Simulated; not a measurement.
# TiCl (sextet): B3LYP, wB97M-V, B2PLYP over vertical spin and charge gaps, def2-QZVPP

How well do these functionals follow the top wave-function level for TiCl (sextet) over vertical spin and charge gaps?

Method: def2-QZVPP, all electrons in the functionals, frozen cores in the correlation of double hybrids and RPA; program: unnamed code, Gaussian basis.

Plan: B3LYP, wB97M-V, B2PLYP, at charge 0, sextet; charge 0, quartet; charge 0, octet; charge 1, quintet; charge 1, septet.

## (1) What is computed

The geometry is a PBE0/def2-TZVP stationary point (not a proven minimum).

2 atoms, charge 0, spin multiplicity 6.

Atoms are counted from 1 here; the program's logs count them from 0.

No contacts short enough for the rule that draws bonds.

Geometry (Å):

```
Ti    0.0000    0.0000    0.0000
Cl    0.0000    0.0000    3.2806
```

No dispersion term is added; wB97M-V holds VV10 nonlocal correlation. B3LYP takes the VWN-RPA correlation.

The geometry shown and the zero of energy belong to the point charge 0, sextet. The yardstick, UCCSD(T), and other wave-function levels (R restricted, U unrestricted, valence and pair active spaces) come from earlier runs.

## (2) B3LYP, charge 0, sextet

File in.yaml:

```yaml
crystal:
  periodic: [false, false, false]
  atoms:
    - {symbol: Ti, position_ang: [0.000000, 0.000000, 0.000000]}
    - {symbol: Cl, position_ang: [0.000000, 0.000000, 3.280600]}
basis:
  gaussian: {orbitals: "def2-QZVPP.json"}
magnetization: {spin_polarized: true, initial_magnetization: 5}
hamiltonian: {xc: {name: B3LYP}}
```

On the command line:

```
$ dft run in.yaml --threads 2 --pin off --events-out ev --progress --plain --max-ram 24576MiB --backend cuda --devices 0, --max-vram 18GiB
```

Output:

```text
Functional definition: B3LYP
  name "B3LYP"
  cite "Stephens, Devlin, Chabalowski & Frisch, J. Phys. Chem. 98, 11623 (1994) doi:10.1021/j100096a001"
  cite "Becke, Phys. Rev. A 38, 3098 (1988) doi:10.1103/PhysRevA.38.3098"
  cite "Lee, Yang & Parr, Phys. Rev. B 37, 785 (1988) doi:10.1103/PhysRevB.37.785"
  cite "Vosko, Wilk & Nusair, Can. J. Phys. 58, 1200 (1980) doi:10.1139/p80-159"
  parameter a0 = 0.2
  parameter ax = 0.72
  parameter ac = 0.81
  exchange = (1 - a0 - ax)*slater_x + ax*b88_x + a0*exact_x
  correlation = (1 - ac)*vwn_rpa_c + ac*lyp_c
900 factors; their error is unknown
mean field evaluation 1: about -35620.8666 eV, gradient 5.4e1 eV
mean field evaluation 2: about -35563.0341 eV, gradient 1.0e2 eV
mean field evaluation 4: about -35633.2145 eV, gradient 1.8e1 eV
mean field evaluation 8: about -35634.9009 eV, gradient 3.8e-1 eV
mean field evaluation 16: about -35634.9443 eV, gradient 3.3e-4 eV
mean field evaluation 32: about -35634.9443 eV, gradient 2.5e-4 eV
mean field evaluation 64: about -35634.9443 eV, gradient 3.8e-6 eV
mean field -35634.94433446 eV, -1309.5600500585 hartree, gradient 3.8e-6 eV, S^2 8.753968; 6 other end points of the search recorded, 0 dependent functions left out
reference -35634.94454444 eV, -1309.5600577753 hartree; 22, 17 occupied and 141, 146 virtual orbitals, 900 factors
Total energy: -35634.94454444 eV, -1309.5600577753 hartree
```

It took 14 s on 1 × H100 (card shared with other runs) with 2 threads of AMD EPYC 7R13, shared host; peak host memory 0.84 GiB.

From the report: ⟨S²⟩ of the determinant 8.754 (pure sextet: 8.75).

## (3) B3LYP, charge 0, quartet

Changes to in.yaml since step 2:

```diff
@@ -7,3 +7,3 @@
   gaussian: {orbitals: "def2-QZVPP.json"}
-magnetization: {spin_polarized: true, initial_magnetization: 5}
+magnetization: {spin_polarized: true, initial_magnetization: 3}
 hamiltonian: {xc: {name: B3LYP}}
```

Same command.

Output, cut to the lines that bear on the results:

```text
Functional definition: B3LYP
  name "B3LYP"
  cite "Stephens, Devlin, Chabalowski & Frisch, J. Phys. Chem. 98, 11623 (1994) doi:10.1021/j100096a001"
  cite "Becke, Phys. Rev. A 38, 3098 (1988) doi:10.1103/PhysRevA.38.3098"
  cite "Lee, Yang & Parr, Phys. Rev. B 37, 785 (1988) doi:10.1103/PhysRevB.37.785"
  cite "Vosko, Wilk & Nusair, Can. J. Phys. 58, 1200 (1980) doi:10.1139/p80-159"
[...]
900 factors; their error is unknown
[...]
mean field -35637.78024820 eV, -1309.6642679664 hartree, gradient 8.8e-6 eV, S^2 3.760154; 13 other end points of the search recorded, 0 dependent functions left out
reference -35637.78045568 eV, -1309.6642755912 hartree; 21, 18 occupied and 142, 145 virtual orbitals, 900 factors
Total energy: -35637.78045568 eV, -1309.6642755912 hartree
```

Wall time 27 s (1 × H100 (card shared with other runs) with 2 threads of AMD EPYC 7R13, shared host); peak host memory 0.84 GiB.

From the report: ⟨S²⟩ of the determinant 3.760 (pure quartet: 3.75).

From charge 0, sextet: -2.836 eV.

## (4) B3LYP, charge 0, octet

Changes to in.yaml since step 3:

```diff
@@ -7,3 +7,3 @@
   gaussian: {orbitals: "def2-QZVPP.json"}
-magnetization: {spin_polarized: true, initial_magnetization: 3}
+magnetization: {spin_polarized: true, initial_magnetization: 7}
 hamiltonian: {xc: {name: B3LYP}}
```

Launched as before.

Output, cut to the lines that bear on the results:

```text
Functional definition: B3LYP
  name "B3LYP"
  cite "Stephens, Devlin, Chabalowski & Frisch, J. Phys. Chem. 98, 11623 (1994) doi:10.1021/j100096a001"
  cite "Becke, Phys. Rev. A 38, 3098 (1988) doi:10.1103/PhysRevA.38.3098"
  cite "Lee, Yang & Parr, Phys. Rev. B 37, 785 (1988) doi:10.1103/PhysRevB.37.785"
  cite "Vosko, Wilk & Nusair, Can. J. Phys. 58, 1200 (1980) doi:10.1139/p80-159"
[...]
900 factors; their error is unknown
[...]
mean field -35625.62686274 eV, -1309.2176392885 hartree, gradient 6.4e-6 eV, S^2 15.753770; 7 other end points of the search recorded, 0 dependent functions left out
reference -35625.62706606 eV, -1309.2176467604 hartree; 23, 16 occupied and 140, 147 virtual orbitals, 900 factors
Total energy: -35625.62706606 eV, -1309.2176467604 hartree
```

It took 40 s on 1 × H100 (card shared with other runs) with 2 threads of AMD EPYC 7R13, shared host; peak host memory 0.84 GiB.

From the report: ⟨S²⟩ of the determinant 15.754 (pure octet: 15.75).

From charge 0, sextet: +9.317 eV.

## (5) B3LYP, charge 1, quintet

Changes to in.yaml since step 4:

```diff
@@ -7,3 +7,4 @@
   gaussian: {orbitals: "def2-QZVPP.json"}
-magnetization: {spin_polarized: true, initial_magnetization: 7}
+total_charge: 1
+magnetization: {spin_polarized: true, initial_magnetization: 4}
 hamiltonian: {xc: {name: B3LYP}}
```

The command is unchanged.

Output, cut to the lines that bear on the results:

```text
Functional definition: B3LYP
  name "B3LYP"
  cite "Stephens, Devlin, Chabalowski & Frisch, J. Phys. Chem. 98, 11623 (1994) doi:10.1021/j100096a001"
  cite "Becke, Phys. Rev. A 38, 3098 (1988) doi:10.1103/PhysRevA.38.3098"
  cite "Lee, Yang & Parr, Phys. Rev. B 37, 785 (1988) doi:10.1103/PhysRevB.37.785"
  cite "Vosko, Wilk & Nusair, Can. J. Phys. 58, 1200 (1980) doi:10.1139/p80-159"
[...]
900 factors; their error is unknown
[...]
mean field -35629.01362428 eV, -1309.3421004795 hartree, gradient 6.8e-6 eV, S^2 6.004138; 12 other end points of the search recorded, 0 dependent functions left out
reference -35629.01384714 eV, -1309.3421086696 hartree; 21, 17 occupied and 142, 146 virtual orbitals, 900 factors
Total energy: -35629.01384714 eV, -1309.3421086696 hartree
```

Wall time 65 s (1 × H100 (card shared with other runs) with 2 threads of AMD EPYC 7R13, shared host); peak host memory 0.83 GiB.

From the report: ⟨S²⟩ of the determinant 6.004 (pure quintet: 6.00).

From charge 0, sextet: +5.931 eV.

## (6) B3LYP, charge 1, septet

Changes to in.yaml since step 5:

```diff
@@ -8,3 +8,3 @@
 total_charge: 1
-magnetization: {spin_polarized: true, initial_magnetization: 4}
+magnetization: {spin_polarized: true, initial_magnetization: 6}
 hamiltonian: {xc: {name: B3LYP}}
```

The command is unchanged.

Output, cut to the lines that bear on the results:

```text
Functional definition: B3LYP
  name "B3LYP"
  cite "Stephens, Devlin, Chabalowski & Frisch, J. Phys. Chem. 98, 11623 (1994) doi:10.1021/j100096a001"
  cite "Becke, Phys. Rev. A 38, 3098 (1988) doi:10.1103/PhysRevA.38.3098"
  cite "Lee, Yang & Parr, Phys. Rev. B 37, 785 (1988) doi:10.1103/PhysRevB.37.785"
  cite "Vosko, Wilk & Nusair, Can. J. Phys. 58, 1200 (1980) doi:10.1139/p80-159"
[...]
900 factors; their error is unknown
[...]
mean field -35622.06244078 eV, -1309.0866491975 hartree, gradient 6.2e-6 eV, S^2 12.003892; 2 other end points of the search recorded, 0 dependent functions left out
reference -35622.06266562 eV, -1309.0866574603 hartree; 22, 16 occupied and 141, 147 virtual orbitals, 900 factors
Total energy: -35622.06266562 eV, -1309.0866574603 hartree
```

Wall time 3.7 s (1 × H100 (card shared with other runs) with 2 threads of AMD EPYC 7R13, shared host); peak host memory 0.84 GiB.

From the report: ⟨S²⟩ of the determinant 12.004 (pure septet: 12.00).

From charge 0, sextet: +12.882 eV.

## (7) wB97M-V, charge 0, sextet

File in.yaml:

```yaml
crystal:
  periodic: [false, false, false]
  atoms:
    - {symbol: Ti, position_ang: [0.000000, 0.000000, 0.000000]}
    - {symbol: Cl, position_ang: [0.000000, 0.000000, 3.280600]}
basis:
  gaussian: {orbitals: "def2-QZVPP.json"}
magnetization: {spin_polarized: true, initial_magnetization: 5}
hamiltonian: {xc: {name: wB97M-V}}
output: {orbitals: {seedname: orbitals}}
```

Launched as before.

Output, cut to the lines that bear on the results:

```text
Functional definition: wB97M-V
  name "wB97M-V"
  cite "Mardirossian & Head-Gordon, J. Chem. Phys. 144, 214110 (2016) doi:10.1063/1.4952647"
  cite "Becke, J. Chem. Phys. 107, 8554 (1997) doi:10.1063/1.475007"
  cite "Vydrov & Van Voorhis, J. Chem. Phys. 133, 244103 (2010) doi:10.1063/1.3521275"
  # Of w^i u^j: cxij and so on, Table III.
[...]
  gx(w, u) = 1 - cx + cx01*u + cx10*w
  gss(w, u) = css00 + css04*u^4 + css10*w + css20*w^2 + css43*w^4*u^3
  gos(w, u) = cos00 + cos10*w + (cos20 + cos21*u)*w^2 + (cos60 + cos61*u)*w^6
[...]
      + integral(e_c_pw_mod_opposite_spin*gos(b97_w_opposite, b97_u_opposite)) + vv10(b, c)
885 factors; their error is unknown
136 factors; integrals over basis functions are off by at most 2.8e-4 eV
[...]
mean field -35631.57003979 eV, -1309.4360470165 hartree, gradient 6.1e-6 eV, S^2 8.752961; 3 other end points of the search recorded, 0 dependent functions left out
reference -35631.57008287 eV, -1309.4360485997 hartree; 22, 17 occupied and 141, 146 virtual orbitals, 885 factors
Total energy: -35631.57008287 eV, -1309.4360485997 hartree
```

Wall time 19 s (1 × H100 (card shared with other runs) with 2 threads of AMD EPYC 7R13, shared host); peak host memory 0.95 GiB.

From the report: ⟨S²⟩ of the determinant 8.753 (pure sextet: 8.75).

## (8) wB97M-V, charge 0, quartet

Changes to in.yaml since step 7:

```diff
@@ -7,3 +7,3 @@
   gaussian: {orbitals: "def2-QZVPP.json"}
-magnetization: {spin_polarized: true, initial_magnetization: 5}
+magnetization: {spin_polarized: true, initial_magnetization: 3}
 hamiltonian: {xc: {name: wB97M-V}}
```

Launched as before.

Output, cut to the lines that bear on the results:

```text
Functional definition: wB97M-V
  name "wB97M-V"
  cite "Mardirossian & Head-Gordon, J. Chem. Phys. 144, 214110 (2016) doi:10.1063/1.4952647"
  cite "Becke, J. Chem. Phys. 107, 8554 (1997) doi:10.1063/1.475007"
  cite "Vydrov & Van Voorhis, J. Chem. Phys. 133, 244103 (2010) doi:10.1063/1.3521275"
  # Of w^i u^j: cxij and so on, Table III.
[...]
  gx(w, u) = 1 - cx + cx01*u + cx10*w
  gss(w, u) = css00 + css04*u^4 + css10*w + css20*w^2 + css43*w^4*u^3
  gos(w, u) = cos00 + cos10*w + (cos20 + cos21*u)*w^2 + (cos60 + cos61*u)*w^6
[...]
      + integral(e_c_pw_mod_opposite_spin*gos(b97_w_opposite, b97_u_opposite)) + vv10(b, c)
885 factors; their error is unknown
136 factors; integrals over basis functions are off by at most 2.8e-4 eV
[...]
mean field -35634.55558401 eV, -1309.5457637432 hartree, gradient 9.8e-6 eV, S^2 3.752865; 8 other end points of the search recorded, 0 dependent functions left out
reference -35634.55563176 eV, -1309.5457654980 hartree; 21, 18 occupied and 142, 145 virtual orbitals, 885 factors
Total energy: -35634.55563176 eV, -1309.5457654980 hartree
```

It took 36 s on 1 × H100 (card shared with other runs) with 2 threads of AMD EPYC 7R13, shared host; peak host memory 0.95 GiB.

From the report: ⟨S²⟩ of the determinant 3.753 (pure quartet: 3.75).

From charge 0, sextet: -2.986 eV.

## (9) wB97M-V, charge 0, octet

Changes to in.yaml since step 8:

```diff
@@ -7,3 +7,3 @@
   gaussian: {orbitals: "def2-QZVPP.json"}
-magnetization: {spin_polarized: true, initial_magnetization: 3}
+magnetization: {spin_polarized: true, initial_magnetization: 7}
 hamiltonian: {xc: {name: wB97M-V}}
```

Same command.

Output, cut to the lines that bear on the results:

```text
Functional definition: wB97M-V
  name "wB97M-V"
  cite "Mardirossian & Head-Gordon, J. Chem. Phys. 144, 214110 (2016) doi:10.1063/1.4952647"
  cite "Becke, J. Chem. Phys. 107, 8554 (1997) doi:10.1063/1.475007"
  cite "Vydrov & Van Voorhis, J. Chem. Phys. 133, 244103 (2010) doi:10.1063/1.3521275"
  # Of w^i u^j: cxij and so on, Table III.
[...]
  gx(w, u) = 1 - cx + cx01*u + cx10*w
  gss(w, u) = css00 + css04*u^4 + css10*w + css20*w^2 + css43*w^4*u^3
  gos(w, u) = cos00 + cos10*w + (cos20 + cos21*u)*w^2 + (cos60 + cos61*u)*w^6
[...]
      + integral(e_c_pw_mod_opposite_spin*gos(b97_w_opposite, b97_u_opposite)) + vv10(b, c)
885 factors; their error is unknown
136 factors; integrals over basis functions are off by at most 2.8e-4 eV
[...]
mean field -35622.20818449 eV, -1309.0920051801 hartree, gradient 2.8e-6 eV, S^2 15.752957; 3 other end points of the search recorded, 0 dependent functions left out
reference -35622.20821794 eV, -1309.0920064094 hartree; 23, 16 occupied and 140, 147 virtual orbitals, 885 factors
Total energy: -35622.20821794 eV, -1309.0920064094 hartree
```

Run time: 32 s. Hardware: 1 × H100 (card shared with other runs) with 2 threads of AMD EPYC 7R13, shared host; peak host memory 0.95 GiB.

From the report: ⟨S²⟩ of the determinant 15.753 (pure octet: 15.75).

From charge 0, sextet: +9.362 eV.

(Continued in part 2 of 2.)
